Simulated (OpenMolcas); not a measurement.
**At⁵⁺: CASSCF and CASPT2 terms and fine-structure levels**

Wanted: the level scheme of At⁵⁺ from active-space wave functions, then second-order correlation under several settings.

Program: OpenMolcas 26.06. Level of theory: state-averaged CASSCF and CASPT2, spin-orbit coupling by RASSI with atomic mean-field integrals. These are calculated values, not measurements, unless marked.

## (1) What is computed

```
Species                           : At⁵⁺ (astatine, Z = 85, 80 electrons)
Basis                             : ANO-R1 [7s6p4d2f], 59 functions
Scalar Hamiltonian                : X2C, finite nucleus
Inactive shells                   : 1s 2s 2p 3s 3p 3d 4s 4p 4d 4f 5s 5p 5d
Active space                      : 2 electrons in 4 orbitals (6s 6p)
Some configurations of this space : 6p², 6s 6p, 6s²
Orbitals                          : optimised for each spin and parity, averaged over the low roots
```

Outer shells as boxes (Hund's rule):

6p2
```
6p [↑ ][↑ ][  ]
```

6s 6p
```
6s [↑ ]
6p [↑ ][  ][  ]
```

6s2
```
6s [↑↓]
```

Each step is its own input file, run in one work folder so that later steps find the files of earlier ones. Labels, J, g values, rates, χT and fits are worked out afterwards by a script from the matrices that RASSI stores.

## (2) Basis and integrals

a.inp reads:

```
&GATEWAY
Coord
1

At 0.0 0.0 0.0
Basis=ANO-R1
Group=XYZ
NoMove
AngMom=0.0 0.0 0.0
AMFI
&SEWARD
```

Log:

```text
Basis set label: AT.ANO-R...7S6P4D2F.

      Electronic valence basis set:
      ------------------
      Associated Effective Charge  85.000000 au
      Associated Actual Charge     85.000000 au
      Nuclear Model: Finite nucleus - Gaussian distribution
        Gaussian exponent, Xi/bohr**(-2):  1.36903E+08

      Shell  nPrim  nBasis  Cartesian Spherical Contaminant
         s      25       7        X
         p      22       6        X
         d      14       4                 X
         f       9       2                 X
                  Relativistic X2C integrals
                  Atomic mean-field integrals
```

## (3) Reference wave functions, triplets of even parity, 3 roots

a.inp reads:

```
&RASSCF
FileOrb=start.orb
Symmetry=1
Spin=3
nActEl=2 0 0
Inactive=20 19
Ras2=1 3
CIRoot=3 3 1
SDav=3
CIMx=300
Iter=120 100
PrWF=0.3
OrbListing=Nothing
MaxOrb=0
Atom
>>> COPY $Project.JobIph JOB001
```

start.orb holds the contracted functions of the basis, ordered by shell, or the orbitals of the step before.

Log, cut to the lines that bear on the results:

```text
[...]
      Number of active orbitals                  4
[...]
      Spin quantum number                      1.0
[...]
      Active orbitals                            1   3
[...]
      Number of CSFs                             3
      Number of root(s) required                 3
[...]
 ###    WARNING: Problems in orbital optimization.                           ###
 ###                                                                         ###
 ###                                                                         ###
[...]
      Convergence after  4 iterations
[...]
      Natural orbitals and occupation numbers for root  1
      sym 1:   0.000000
      sym 2:   1.000000   1.000000  -0.000000
      Natural orbitals and occupation numbers for root  2
      sym 1:   0.000000
      sym 2:   1.000000  -0.000000   1.000000
      Natural orbitals and occupation numbers for root  3
      sym 1:   0.000000
      sym 2:   0.000000   1.000000   1.000000
::    RASSCF root number  1 Total energy: -22861.23371920
::    RASSCF root number  2 Total energy: -22861.23371920
::    RASSCF root number  3 Total energy: -22861.23371920
```

The warning on the orbital optimisation comes with active orbitals that are nearly full or empty in all roots, whose rotations are then almost redundant.

## (4) CASSCF: singlets of even parity, 7 roots

a.inp reads:

```
&RASSCF
FileOrb=start.orb
Symmetry=1
Spin=1
nActEl=2 0 0
Inactive=20 19
Ras2=1 3
CIRoot=7 7 1
SDav=7
CIMx=300
Iter=120 100
PrWF=0.3
OrbListing=Nothing
MaxOrb=0
Atom
LevShft=1.5
>>> COPY $Project.JobIph JOB002
```

Log, cut to the lines that bear on the results:

```text
[...]
      Number of active orbitals                  4
[...]
      Spin quantum number                      0.0
[...]
      Active orbitals                            1   3
[...]
      Number of CSFs                             7
      Number of root(s) required                 7
[...]
      Convergence after  7 iterations
[...]
      Natural orbitals and occupation numbers for root  1
      sym 1:   1.965067
      sym 2:   0.011644   0.011644   0.011644
      Natural orbitals and occupation numbers for root  2
      sym 1:   0.000000
      sym 2:   0.000001   0.999085   1.000914
      Natural orbitals and occupation numbers for root  3
      sym 1:   0.000000
      sym 2:   0.586643   0.133502   1.279854
::    RASSCF root number  1 Total energy: -22862.37924015
::    RASSCF root number  2 Total energy: -22861.17903147
[...]
::    RASSCF root number  4 Total energy: -22861.17903147
::    RASSCF root number  5 Total energy: -22861.17903147
::    RASSCF root number  6 Total energy: -22861.17903147
::    RASSCF root number  7 Total energy: -22861.07458359
```

## (5) Reference wave functions, triplets of odd parity, 3 roots

a.inp reads:

```
&RASSCF
FileOrb=start.orb
Symmetry=2
Spin=3
nActEl=2 0 0
Inactive=20 19
Ras2=1 3
CIRoot=3 3 1
SDav=3
CIMx=300
Iter=120 100
PrWF=0.3
OrbListing=Nothing
MaxOrb=0
Atom
>>> COPY $Project.JobIph JOB003
```

Log:

```text
Wave function specifications:
      -----------------------------

      Number of closed shell electrons          78
      Number of electrons in active shells       2
      Max number of holes in RAS1 space          0
      Max nr of electrons in RAS3 space          0
      Number of inactive orbitals               39
      Number of active orbitals                  4
      Number of secondary orbitals              16
      Spin quantum number                      1.0
      State symmetry                             2
Orbital specifications:
      -----------------------

      Symmetry species                           1   2
                                                ag  au
      Frozen orbitals                            0   0
      Inactive orbitals                         20  19
      Active orbitals                            1   3
      RAS1 orbitals                              0   0
      RAS2 orbitals                              1   3
      RAS3 orbitals                              0   0
      Secondary orbitals                         6  10
      Deleted orbitals                           0   0
      Number of basis functions                 27  32
      Number of CSFs                             3
      Number of root(s) required                 3
      Iter CI   SX   CI       RASSCF       Energy    max ROT     max BLB   max BLB  Level Ln srch  Step   QN
          iter iter root      energy       change     param      element    value   shift minimum  type update
 Nr of preliminary CI iterations:   1
      Total energies have been shifted. Add               -22000.00 au
        1   1    1    0  -861.87394473    0.00E+00   0.00E+00   10  27 1 -1.57E-08   0.00   0.00    SX    NO
        2   1    1    0  -861.87394473   -3.64E-11   0.00E+00   10  27 1 -1.57E-08   0.00   0.00    SX    NO
        3   1    1    0  -861.87394473    0.00E+00   0.00E+00   10  27 1 -1.57E-08   0.00   0.00    SX    NO
        4   1    1    0  -861.87394473    3.64E-12   0.00E+00   10  27 1 -1.57E-08   0.00   0.00    SX    NO
      Convergence after  4 iterations
        5   1    1    0  -861.87394473   -1.46E-11   0.00E+00   10  27 1 -1.57E-08   0.00   0.00    SX    NO
      Natural orbitals and occupation numbers for root  1
      sym 1:   1.000000
      sym 2:   1.000000   0.000000   0.000000
      Natural orbitals and occupation numbers for root  2
      sym 1:   1.000000
      sym 2:  -0.000000   1.000000   0.000000
      Natural orbitals and occupation numbers for root  3
      sym 1:   1.000000
      sym 2:   0.000000   0.000000   1.000000
::    RASSCF root number  1 Total energy: -22861.87394473
::    RASSCF root number  2 Total energy: -22861.87394473
::    RASSCF root number  3 Total energy: -22861.87394473
```

## (6) Reference wave functions, singlets of odd parity, 3 roots

Changes to a.inp since step 5:

```diff
@@ -3,3 +3,3 @@
 Symmetry=2
-Spin=3
+Spin=1
 nActEl=2 0 0
@@ -15,2 +15,2 @@
 Atom
->>> COPY $Project.JobIph JOB003
+>>> COPY $Project.JobIph JOB004
```

Log, cut to the lines that bear on the results:

```text
[...]
      Number of active orbitals                  4
[...]
      Spin quantum number                      0.0
[...]
      Active orbitals                            1   3
[...]
      Number of CSFs                             3
      Number of root(s) required                 3
[...]
      Convergence after  6 iterations
[...]
      Natural orbitals and occupation numbers for root  1
      sym 1:   1.000000
      sym 2:   1.000000  -0.000000   0.000000
      Natural orbitals and occupation numbers for root  2
      sym 1:   1.000000
      sym 2:  -0.000000   1.000000   0.000000
      Natural orbitals and occupation numbers for root  3
      sym 1:   1.000000
      sym 2:   0.000000   0.000000   1.000000
::    RASSCF root number  1 Total energy: -22861.67767906
::    RASSCF root number  2 Total energy: -22861.67767906
::    RASSCF root number  3 Total energy: -22861.67767906
```

## (7) State interaction with spin-orbit coupling

a.inp reads:

```
&RASSI
NrOfJobIphs=4 3 7 3 3
1 2 3
1 2 3 4 5 6 7
1 2 3
1 2 3
IphNames
JOB001
JOB002
JOB003
JOB004
EJob
SpinOrbit
DIPRint=1.0
SOCoupling=1000.0
Subsets=2
MEES
Property=10
'ANGMOM' 1 'ANGMOM' 2 'ANGMOM' 3 'MLTPL  1' 1 'MLTPL  1' 2 'MLTPL  1' 3
'AMFI' 1 'AMFI' 2 'AMFI' 3 'MLTPL  2' 6
SOProperty=3
'ANGMOM' 1 'ANGMOM' 2 'ANGMOM' 3
```

Log:

```text
SPIN-FREE ENERGIES:
  (Shifted by EMIN (a.u.) =     -22862.3792401467)

 SF State       Relative EMIN(au)   Rel lowest level(eV)    D:o, cm**(-1)      L_eff

     4             0.0000000000        0.0000000000              0.0000         0.0
    11             0.5052954128       13.7497886459         110899.5245         1.0
    12             0.5052954128       13.7497886459         110899.5245         1.0
    13             0.5052954128       13.7497886459         110899.5245         1.0
    14             0.7015610844       19.0904496433         153974.8604         1.0
    15             0.7015610844       19.0904496433         153974.8604         1.0
    16             0.7015610844       19.0904496433         153974.8604         1.0
     2             1.1455209478       31.1712129644         251412.7877         1.0
     3             1.1455209478       31.1712129644         251412.7877         1.0
     1             1.1455209478       31.1712129644         251412.7877         1.0
     8             1.2002086769       32.6593418837         263415.3569         2.0
     9             1.2002086769       32.6593418837         263415.3569         2.0
     5             1.2002086769       32.6593418837         263415.3569         2.0
     6             1.2002086769       32.6593418837         263415.3569         2.0
     7             1.2002086769       32.6593418837         263415.3569         2.0
    10             1.3046565605       35.5015135855         286339.0177         0.0
     Dipole printing threshold changed to   1.00000000E+00

++ Dipole transition strengths (spin-free states):
   -----------------------------------------------
     for osc. strength at least  1.00000000E+00

      From   To        Osc. strength     Einstein coefficients Ax, Ay, Az (sec-1)    Total A (sec-1)
     -----------------------------------------------------------------------------------------------
         4   14       1.00639180E+00  2.96534868E+09  1.08745218E+09  1.18622839E+10  1.59150847E+10
         4   15       1.00639180E+00  1.29497360E+10  2.49014719E+08  2.71633396E+09  1.59150847E+10
         4   16       1.00639180E+00  2.81497836E-14  1.45786178E+10  1.33646690E+09  1.59150847E+10
     -----------------------------------------------------------------------------------------------
--
Eigenvalues of complex Hamiltonian:
   -----------------------------------
  (Shifted by EMIN (a.u.) =     -22862.3792401467)

 SO State       Relative EMIN(au)   Rel lowest level(eV)    D:o, cm**(-1)     J-value

     1            -0.0004683492        0.0000000000              0.0000         0.0
     2             0.3851235441       10.4924899423          84627.6386        -0.0
     3             0.4219075889       11.4934347941          92700.8033         1.0
     4             0.4219075889       11.4934347941          92700.8033         0.7
     5             0.4219075889       11.4934347941          92700.8033         0.6
     6             0.5653813472       15.3975546457         124189.6535         1.1
     7             0.5653813472       15.3975546457         124189.6535         1.7
     8             0.5653813472       15.3975546457         124189.6535         1.3
     9             0.5653813472       15.3975546457         124189.6535         1.8
    10             0.5653813472       15.3975546457         124189.6535         1.8
    11             0.7248629739       19.7372707912         159191.8248         0.7
    12             0.7248629739       19.7372707912         159191.8248         0.7
    13             0.7248629739       19.7372707912         159191.8248         0.9
    14             0.9534664311       25.9578877600         209364.4842        -0.0
    15             1.0870839450       29.5938055416         238690.1389         0.8
    16             1.0870839450       29.5938055416         238690.1389         0.9
    17             1.0870839450       29.5938055416         238690.1389         0.6
    18             1.1198288679       30.4848402855         245876.8187         1.1
    19             1.1198288679       30.4848402855         245876.8187         1.8
    20             1.1198288679       30.4848402855         245876.8187         1.9
    21             1.1198288679       30.4848402855         245876.8187         1.1
    22             1.1198288679       30.4848402855         245876.8187         1.8
    23             1.2843377597       34.9613552812         281982.3471         1.2
    24             1.2843377597       34.9613552812         281982.3471         1.8
    25             1.2843377597       34.9613552812         281982.3471         1.9
    26             1.2843377597       34.9613552812         281982.3471         1.0
    27             1.2843377597       34.9613552812         281982.3471         1.8
    28             1.3803054209       37.5727683764         303044.8142         0.0
Weights of the five most important spin-orbit-free states for each spin-orbit state.

 SO State  Total energy (au)           Spin-free states, spin, and weights
 -------------------------------------------------------------------------------------------------------
    1        -0.000468       4 0.0  0.9995    2 1.0  0.0002    1 1.0  0.0002    3 1.0  0.0002   10 0.0  0.0000
    2         0.385124      11 1.0  0.3333   12 1.0  0.3333   13 1.0  0.3333   16 0.0  0.0000   15 0.0  0.0000
    3         0.421908      13 1.0  0.4407   12 1.0  0.4014   11 1.0  0.0810   14 0.0  0.0706   16 0.0  0.0035
    4         0.421908      11 1.0  0.4228   13 1.0  0.3937   12 1.0  0.1066   15 0.0  0.0643   16 0.0  0.0113
    5         0.421908      11 1.0  0.4193   12 1.0  0.4151   13 1.0  0.0887   16 0.0  0.0621   15 0.0  0.0098
    6         0.565381      13 1.0  0.4837   12 1.0  0.4598   11 1.0  0.0565   14 0.0  0.0000   16 0.0  0.0000
    7         0.565381      13 1.0  0.4424   11 1.0  0.4389   12 1.0  0.1187   14 0.0  0.0000   15 0.0  0.0000
    8         0.565381      13 1.0  0.5855   12 1.0  0.2304   11 1.0  0.1842   15 0.0  0.0000   16 0.0  0.0000
    9         0.565381      11 1.0  0.4841   12 1.0  0.4399   13 1.0  0.0759   14 0.0  0.0000   16 0.0  0.0000
   10         0.565381      11 1.0  0.5029   12 1.0  0.4179   13 1.0  0.0792   14 0.0  0.0000   16 0.0  0.0000
   11         0.724863      16 0.0  0.9227   12 1.0  0.0385   11 1.0  0.0384   14 0.0  0.0004   15 0.0  0.0000
   12         0.724863      15 0.0  0.9230   13 1.0  0.0385   11 1.0  0.0372   12 1.0  0.0013   14 0.0  0.0000
```

These steps: 14 s of run time, 1 thread, shared host.

The roots that group into whole terms:

```tsv
configuration	term	E (eV)
6s²	¹S	0.0000
6s 6p	³P°	13.7498
6s 6p	¹P°	19.0904
6p²	³P	31.1712
6p²	¹D	32.6593
6p²	¹S	35.5015
```

Fine-structure levels, from the RASSI matrices grouped by J:

| Configuration | Term | J | E (eV) | g | Leading % |
| --- | --- | --- | --- | --- | --- |
| 6s² | ¹S | 0 | 0.0000 |  | 100 |
| 6s 6p | ³P° | 0 | 10.4925 |  | 100 |
| 6s 6p | ³P° | 1 | 11.4934 | 1.463 | 92 |
| 6s 6p | ³P° | 2 | 15.3976 | 1.501 | 100 |
| 6s 6p | ¹P° | 1 | 19.7373 | 1.039 | 92 |
| 6p² | ³P | 0 | 25.9579 |  | 82 |
| 6p² | ³P | 1 | 29.5938 | 1.501 | 100 |
| 6p² | ¹D | 2 | 30.4848 | 1.245 | 51 |
| 6p² | ³P | 2 | 34.9614 | 1.256 | 51 |
| 6p² | ¹S | 0 | 37.5728 |  | 82 |

Orbitals of the lowest block:

```tsv
shell	space	energy (hartree)	mean occupation	⟨r²⟩ (bohr²)
1s	inactive	-3540.0852	2.000	0.000312
2s	inactive	-649.4955	2.000	0.00484
2p	inactive	-555.9310	6.000	0.00416
3s	inactive	-162.9004	2.000	0.0313
3p	inactive	-135.8436	6.000	0.0326
3d	inactive	-107.9154	10.000	0.0273
4s	inactive	-41.5226	2.000	0.149
4p	inactive	-32.4752	6.000	0.169
4d	inactive	-21.8628	10.000	0.189
4f	inactive	-10.3486	14.000	0.205
5s	inactive	-9.9257	2.000	0.710
5p	inactive	-7.2129	6.000	0.897
5d	inactive	-3.9150	10.000	1.36
6s	RAS2		0.286	4.17
6p	RAS2		1.714	5.14
```

Transitions at CASSCF energies (vacuum wavelengths; branching counts decays inside the model space alone):

```tsv
upper	lower	type	λ (nm)	A (s-1)	branching %
6p² ³P₂	6s² ¹S₀	E2	35.46	1.27e+04	0.0
6p² ¹D₂	6s² ¹S₀	E2	40.67	9.18e+03	0.0
6p² ¹S₀	6s 6p ³P°₁	E1	47.54	4.92e+08	2.3
6p² ³P₂	6s 6p ³P°₁	E1	52.83	7.93e+08	5.6
6s 6p ¹P°₁	6s² ¹S₀	E1	62.82	1.63e+10	100.0
6p² ³P₂	6s 6p ³P°₂	E1	63.37	7.82e+09	54.7
6p² ³P₁	6s 6p ³P°₀	E1	64.91	6.32e+09	47.4
6p² ¹D₂	6s 6p ³P°₁	E1	65.28	5.31e+09	53.6
6p² ³P₁	6s 6p ³P°₁	E1	68.5	3.72e+09	27.9
6p² ¹S₀	6s 6p ¹P°₁	E1	69.52	2.11e+10	97.7
6p² ³P₂	6s 6p ¹P°₁	E1	81.44	5.68e+09	39.7
6p² ¹D₂	6s 6p ³P°₂	E1	82.18	3.43e+09	34.6
6p² ³P₀	6s 6p ³P°₁	E1	85.72	8.61e+09	99.4
6p² ³P₁	6s 6p ³P°₂	E1	87.34	3.24e+09	24.3
6s 6p ³P°₁	6s² ¹S₀	E1	107.9	2.41e+08	100.0
6p² ¹D₂	6s 6p ¹P°₁	E1	115.4	1.17e+09	11.8
6p² ³P₁	6s 6p ¹P°₁	E1	125.8	5.01e+07	0.4
6p² ¹S₀	6p² ³P₁	M1	155.4	2.56e+03	0.0
6p² ³P₀	6s 6p ¹P°₁	E1	199.3	4.87e+07	0.6
6p² ³P₂	6p² ³P₁	M1	231	5.62e+02	0.0
6p² ³P₂	6p² ¹D₂	M1	277	4.78e+02	0.0
6s 6p ³P°₂	6s 6p ³P°₁	M1	317.6	3.91e+02	91.5
```

(Part 1 of 2 ends here.)

Timing: 3 timed runs behind this took 1.5 to 14 s of wall time each, on one thread (processor not recorded).
